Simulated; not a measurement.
# BBrH4SiSn: trial inputs and their diagnosis

4 inputs were typed for BBrH4SiSn. Each is run as it stands; the log then has to tell whether the result can be used.

Method: the settings change from run to run; program: unnamed code, Gaussian basis.

## (1) The relaxed structure

An earlier PBE0-D4 in a triple-zeta def2 set relaxation fixed the geometry. Sn takes a core potential in def2 sets; no spin-orbit term is included.

8 atoms, charge 0, spin multiplicity 1.

Atoms are counted from 1 here; the program's logs count them from 0.

Bond lengths: Br1–B2 1.910 Å, B2–Si3 1.893 Å, B2–Sn4 2.159 Å, Si3–Sn4 2.808 Å, Si3–H5 1.483 Å, Si3–H6 1.486 Å, Sn4–H7 1.702 Å, Sn4–H8 1.708 Å. Angles: Br1–B2–Si3 131.3°, Br1–B2–Sn4 124.4°, Si3–B2–Sn4 87.5°, B2–Si3–Sn4 50.2°, B2–Si3–H5 117.4°, B2–Si3–H6 129.2°, Sn4–Si3–H5 85.7°, Sn4–Si3–H6 145.5°, H5–Si3–H6 112.5°, B2–Sn4–Si3 42.3°, B2–Sn4–H7 128.0°, B2–Sn4–H8 122.8°, Si3–Sn4–H7 97.7°, Si3–Sn4–H8 136.3°, H7–Sn4–H8 109.1°.

Coordinates:

| atom | x (Å) | y (Å) | z (Å) |
| --- | --- | --- | --- |
| Br1 | 0.0102 | -0.3663 | 2.9415 |
| B2 | 0.4785 | -0.0343 | 1.1202 |
| Si3 | 0.0867 | 1.4197 | -0.0265 |
| Sn4 | -0.0180 | -1.3423 | -0.5240 |
| H5 | 0.8417 | 1.5063 | -1.3000 |
| H6 | -0.7072 | 2.6460 | 0.2479 |
| H7 | 0.5938 | -1.3101 | -2.1115 |
| H8 | -1.1933 | -2.5760 | -0.4034 |

## (2) Try 1

in.yaml reads:

```yaml
crystal:
  periodic: [false, false, false]
  atoms:
    - {symbol: Br, position_ang: [0.010194, -0.366304, 2.941478]}
    - {symbol: B, position_ang: [0.478461, -0.034261, 1.120231]}
    - {symbol: Si, position_ang: [0.086666, 1.419683, -0.026516]}
    - {symbol: Sn, position_ang: [-0.018029, -1.342324, -0.523970]}
    - {symbol: H, position_ang: [0.841738, 1.506323, -1.299964]}
    - {symbol: H, position_ang: [-0.707229, 2.645991, 0.247921]}
    - {symbol: H, position_ang: [0.593828, -1.310109, -2.111498]}
    - {symbol: H, position_ang: [-1.193328, -2.575999, -0.403384]}
basis:
  gaussian: {orbitals: ANO-RCC-VTZP, fitting: {mean_field: cc-pVTZ-jkfit}}
magnetization: {spin_polarized: true, initial_magnetization: 2}
hamiltonian: {xc: {name: wB97X}}
output: {forces: true}
```

Launch:

```console
dft run in.yaml --threads 4 --pin off --events-out ev --progress --plain --max-ram 10444MiB
```

Output:

```text
Functional definition: wB97X
  name "wB97X"
  cite "Chai & Head-Gordon, J. Chem. Phys. 128, 084106 (2008) doi:10.1063/1.2834918"
  cite "Becke, J. Chem. Phys. 107, 8554 (1997) doi:10.1063/1.475007"
  parameter omega = 0.3/bohr
  parameter cx = 0.157706
  parameter cx1 = 0.726479
  parameter cx2 = 1.04760
  parameter cx3 = -5.70635
  parameter cx4 = 13.2794
  parameter css1 = -4.33879
  parameter css2 = 18.2308
  parameter css3 = -31.7430
  parameter css4 = 17.2901
  parameter cos1 = 2.37031
  parameter cos2 = -11.3995
  parameter cos3 = 6.58405
  parameter cos4 = -3.78132
  # The coefficients of nought are those of the uniform gas.
  exchange = spin_sum(e_x_unif_sr(omega)*poly(b97_u_x, 1 - cx, cx1, cx2, cx3, cx4)) + cx*exact_x_sr(omega)
      + exact_x_lr(omega)
  correlation = spin_sum(e_c_pw_same_spin*poly(b97_u_same, 1, css1, css2, css3, css4))
      + integral(e_c_pw_opposite_spin*poly(b97_u_opposite, 1, cos1, cos2, cos3, cos4))
Error: <dir> the basis set cc-pVTZ-JKFIT has no functions for Sn
```

It took 0.1 s on 4 threads of Intel Xeon 6975P-C, shared host.

What is wrong: The program refused the input. The fitting set named has no entry for an element of this molecule. Cure: leave the fitting key out, or name a set that covers all elements and suits the basis. The input also asks for charge 0 and multiplicity 3, not those of the species named; set them back first.

## (3) Try 2

in.yaml reads:

```yaml
crystal:
  periodic: [false, false, false]
  atoms:
    - {symbol: Br, position_ang: [0.009787, -0.351652, 2.823819]}
    - {symbol: B, position_ang: [0.459323, -0.032891, 1.075422]}
    - {symbol: Si, position_ang: [0.083200, 1.362895, -0.025455]}
    - {symbol: Sn, position_ang: [-0.017308, -1.288631, -0.503012]}
    - {symbol: H, position_ang: [0.808068, 1.446070, -1.247965]}
    - {symbol: H, position_ang: [-0.678940, 2.540151, 0.238005]}
    - {symbol: H, position_ang: [0.570074, -1.257705, -2.027038]}
    - {symbol: H, position_ang: [-1.145595, -2.472959, -0.387249]}
basis:
  gaussian: {orbitals: def2-mTZVP, final_grid: {core_spheres: 1, valence_spheres: 1, degree: 3}}
hamiltonian: {xc: {name: wB97M-V}}
scf: {lower_state_search: off}
```

Same command.

Output:

```text
Functional definition: wB97M-V
  name "wB97M-V"
  cite "Mardirossian & Head-Gordon, J. Chem. Phys. 144, 214110 (2016) doi:10.1063/1.4952647"
  cite "Becke, J. Chem. Phys. 107, 8554 (1997) doi:10.1063/1.475007"
  cite "Vydrov & Van Voorhis, J. Chem. Phys. 133, 244103 (2010) doi:10.1063/1.3521275"
  # Of w^i u^j: cxij and so on, Table III.
  parameter omega = 0.3/bohr
  parameter cx = 0.15
  parameter cx01 = 1.007
  parameter cx10 = 0.259
  parameter css00 = 0.443
  parameter css04 = -1.437
  parameter css10 = -4.535
  parameter css20 = -3.390
  parameter css43 = 4.278
  parameter cos00 = 1.000
  parameter cos10 = 1.358
  parameter cos20 = 2.924
  parameter cos21 = -8.812
  parameter cos60 = -1.390
  parameter cos61 = 9.142
  parameter b = 6.0
  parameter c = 0.01
  gx(w, u) = 1 - cx + cx01*u + cx10*w
  gss(w, u) = css00 + css04*u^4 + css10*w + css20*w^2 + css43*w^4*u^3
  gos(w, u) = cos00 + cos10*w + (cos20 + cos21*u)*w^2 + (cos60 + cos61*u)*w^6
  exchange = spin_sum(e_x_unif_sr(omega)*gx(b97_w, b97_u_x)) + cx*exact_x_sr(omega) + exact_x_lr(omega)
  correlation = spin_sum(e_c_pw_mod_same_spin*gss(b97_w, b97_u_same))
      + integral(e_c_pw_mod_opposite_spin*gos(b97_w_opposite, b97_u_opposite)) + vv10(b, c)
these checks for a lower state are left out or cut short: stability, starts, cluster_reference, orbital_swaps, neighbouring_geometries, increment
1251 factors; integrals over basis functions are off by at most 9.0e-4 eV
350 factors; integrals over basis functions are off by at most 4.5e-6 eV
mean field evaluation 1: about -84487.5188 eV, gradient 2.0e1 eV
mean field evaluation 2: about -84488.0437 eV, gradient 1.6e1 eV
mean field evaluation 4: about -84488.7742 eV, gradient 6.6e-1 eV
mean field evaluation 8: about -84525.0406 eV, gradient 7.8e1 eV
mean field evaluation 16: about -84532.0931 eV, gradient 1.6e-1 eV
mean field evaluation 32: about -84532.0934 eV, gradient 4.3e-5 eV
mean field -84532.09336038 eV, -3106.4971330833 hartree, gradient 6.3e-6 eV, S^2 0.000000; 0 other end points of the search recorded, 0 dependent functions left out
reference -84532.09366546 eV, -3106.4971442946 hartree; 40, 40 occupied and 85, 85 virtual orbitals, 1251 factors
Total energy: -84532.09366546 eV, -3106.4971442946 hartree
Checks for a lower state left out: stability, starts, cluster_reference, orbital_swaps, neighbouring_geometries, increment
```

Run time: 3.5 s. Hardware: 4 threads of Intel Xeon 6975P-C, shared host; peak memory 0.32 GiB.

What is wrong: It ended without an error, which proves nothing about the input. The integration grid is far too coarse. Its coordinates are also moved off the relaxed structure (shortest distance 1.42 Å, against 1.48 Å), and have to be restored too. Its energy carries the error of the grid. To mend it, drop final_grid and take the default grid.

## (4) Try 3

in.yaml reads:

```yaml
crystal:
  periodic: [false, false, false]
  atoms:
    - {symbol: Br, position_ang: [0.002054, -0.202937, 2.954920]}
    - {symbol: B, position_ang: [0.430129, -0.009662, 1.109290]}
    - {symbol: Si, position_ang: [0.057545, 1.351419, 0.011810]}
    - {symbol: Sn, position_ang: [-0.123159, -1.359501, -0.480989]}
    - {symbol: H, position_ang: [0.767923, 1.499514, -1.344477]}
    - {symbol: H, position_ang: [-0.646687, 2.693780, 0.181585]}
    - {symbol: H, position_ang: [0.468944, -1.344842, -2.026042]}
    - {symbol: H, position_ang: [-1.028518, -2.475443, -0.635343]}
basis:
  gaussian: {orbitals: def2-SVP}
magnetization: {spin_polarized: true, initial_magnetization: 8}
hamiltonian: {xc: {name: HSE06}, dispersion: d3bjatm}
accuracy: high
output: {forces: true}
```

Same command.

Output:

```text
Functional definition: HSE06
  name "HSE06"
  cite "Heyd, Scuseria & Ernzerhof, J. Chem. Phys. 118, 8207 (2003) doi:10.1063/1.1564060"
  cite "Krukau, Vydrov, Izmaylov & Scuseria, J. Chem. Phys. 125, 224106 (2006) doi:10.1063/1.2404663"
  cite "Heyd & Scuseria, J. Chem. Phys. 120, 7274 (2004) doi:10.1063/1.1668634"
  cite "Ernzerhof & Perdew, J. Chem. Phys. 109, 3313 (1998) doi:10.1063/1.476928"
  cite "Perdew, Burke & Ernzerhof, Phys. Rev. Lett. 77, 3865 (1996) doi:10.1103/PhysRevLett.77.3865"
  parent pbe
  parameter a = 0.25
  parameter omega = 0.11/bohr
  # The whole range is PBE's own exchange, as in plane waves. The composition of these papers is wPBEh.
  exchange = pbe_x - a*pbe_x_sr(omega) + a*exact_x_sr(omega)
  correlation = pbe_c
2387 factors; integrals over basis functions are off by at most 7.4e-9 eV
114 factors; integrals over basis functions are off by at most 1.5e-9 eV
mean field evaluation 1: about -84441.1723 eV, gradient 3.5e1 eV
mean field evaluation 2: about -84408.5580 eV, gradient 7.6e1 eV
mean field evaluation 4: about -84450.4109 eV, gradient 1.0e1 eV
mean field evaluation 8: about -84451.5583 eV, gradient 9.6e-1 eV
mean field evaluation 16: about -84451.7957 eV, gradient 2.7e-2 eV
mean field evaluation 32: about -84451.7958 eV, gradient 5.0e-5 eV
mean field evaluation 64: about -84451.6752 eV, gradient 5.8e-1 eV
mean field -84451.79576935 eV, -3103.5462510405 hartree, gradient 3.6e-8 eV, S^2 20.010232; 9 other end points of the search recorded, 0 dependent functions left out
the calculation of the forces begins
reference -84451.79577339 eV, -3103.5462511890 hartree; 44, 36 occupied and 66, 74 virtual orbitals, 2387 factors
Total energy: -84451.99311427 eV, -3103.5535033326 hartree
Atom 0 at     0.002054    -0.202937     2.954920 Å, force    -1.138582     0.034295     3.443165 eV/Å
Atom 1 at     0.430129    -0.009662     1.109290 Å, force     3.459197    -0.838572     2.422020 eV/Å
Atom 2 at     0.057545     1.351419     0.011810 Å, force    -1.590150     2.473484    -2.006987 eV/Å
Atom 3 at    -0.123159    -1.359501    -0.480989 Å, force     2.514928     3.700123     3.630721 eV/Å
Atom 4 at     0.767923     1.499514    -1.344477 Å, force     0.210944     0.642596    -0.461493 eV/Å
Atom 5 at    -0.646687     2.693780     0.181585 Å, force     0.191177     1.118593    -0.138626 eV/Å
Atom 6 at     0.468944    -1.344842    -2.026042 Å, force     1.020939    -0.524579    -4.950780 eV/Å
Atom 7 at    -1.028518    -2.475443    -0.635343 Å, force    -4.668453    -6.605940    -1.938020 eV/Å
Dipole moment:    -0.016819    -0.093513     0.061185 e Å
```

It took 12 s on 4 threads of Intel Xeon 6975P-C, shared host; peak memory 0.87 GiB.

Diagnosis: The run converged, but a converged run isn't a right one. The spin is set far too high for this molecule. Its coordinates are also moved off the relaxed structure (shortest distance 1.45 Å, against 1.48 Å), and have to be restored too. It asks for 8 unpaired electrons; the ground state has 0. Its energy belongs to an excited spin state, not the ground state. Fix: set initial_magnetization back to that of the ground state.

## (5) Try 4

in.yaml reads:

```yaml
crystal:
  periodic: [false, false, false]
  atoms:
    - {symbol: Br, position_ang: [0.010194, -0.366304, 2.941478]}
    - {symbol: B, position_ang: [0.478461, -0.034261, 1.120231]}
    - {symbol: Si, position_ang: [0.086666, 1.419683, -0.026516]}
    - {symbol: Sn, position_ang: [-0.018029, -1.342324, -0.523970]}
    - {symbol: H, position_ang: [0.841738, 1.506323, -1.299964]}
    - {symbol: H, position_ang: [-0.707229, 2.645991, 0.247921]}
    - {symbol: H, position_ang: [0.593828, -1.310109, -2.111498]}
    - {symbol: H, position_ang: [-1.193328, -2.575999, -0.403384]}
basis:
  gaussian: {orbitals: def2-SVP}
hamiltonian: {xc: {name: revPBE}}
smearing: {width: 0.1}
```

The command is unchanged.

Output:

```text
Error: YAML parse error: error: line 15 column 1: unknown field `smearing`, expected one of crystal, accuracy, basis, kpoints, hamiltonian, magnetization, projection, total_charge, correlation, batch, efield, external_charges, scf, relax, neb, saddle, md, ramp, phonons, dielectric, real_time, elastic, magnetic_configurations, gw, evaluate, workflow, output, checkpoint, execution
  --> <input>:15:1
   |
13 |   gaussian: {orbitals: def2-SVP}
14 | hamiltonian: {xc: {name: revPBE}}
15 | smearing: {width: 0.1}
   | ^ unknown field `smearing`, expected one of crystal, accuracy, basis, kpoints, hamiltonian, magnetization, projection, total_charge, correlation, batch, efield, external_charges, scf, relax, neb, saddle, md, ramp, phonons, dielectric, real_time, elastic, magnetic_configurations, gw, evaluate, workflow, output, checkpoint, execution
```

Wall time 0.05 s (4 threads of Intel Xeon 6975P-C, shared host).

Diagnosis: The program refused the input. The input holds a key that doesn't belong there. Fix: remove the key, or spell it as the input reference has it.

## (6) How the tries ended

| try | level | ended | cause | time |
| --- | --- | --- | --- | --- |
| 1 | wB97X/ANO-RCC-VTZP | refused | the fitting set named has no entry for an element of this molecule | 0.1 s |
| 2 | wB97M-V/def2-mTZVP | converged | the integration grid is far too coarse | 3.5 s |
| 3 | HSE06/def2-SVP | converged | the spin is set far too high for this molecule | 12 s |
| 4 | revPBE/def2-SVP | refused | the input holds a key that doesn't belong there | 0.05 s |

**Reading.** 2 refused, 2 converged. A refusal costs next to no computing time. The dangerous case is the input that converges on a wrong geometry, charge, spin, basis or grid: often only a look at the input shows it.
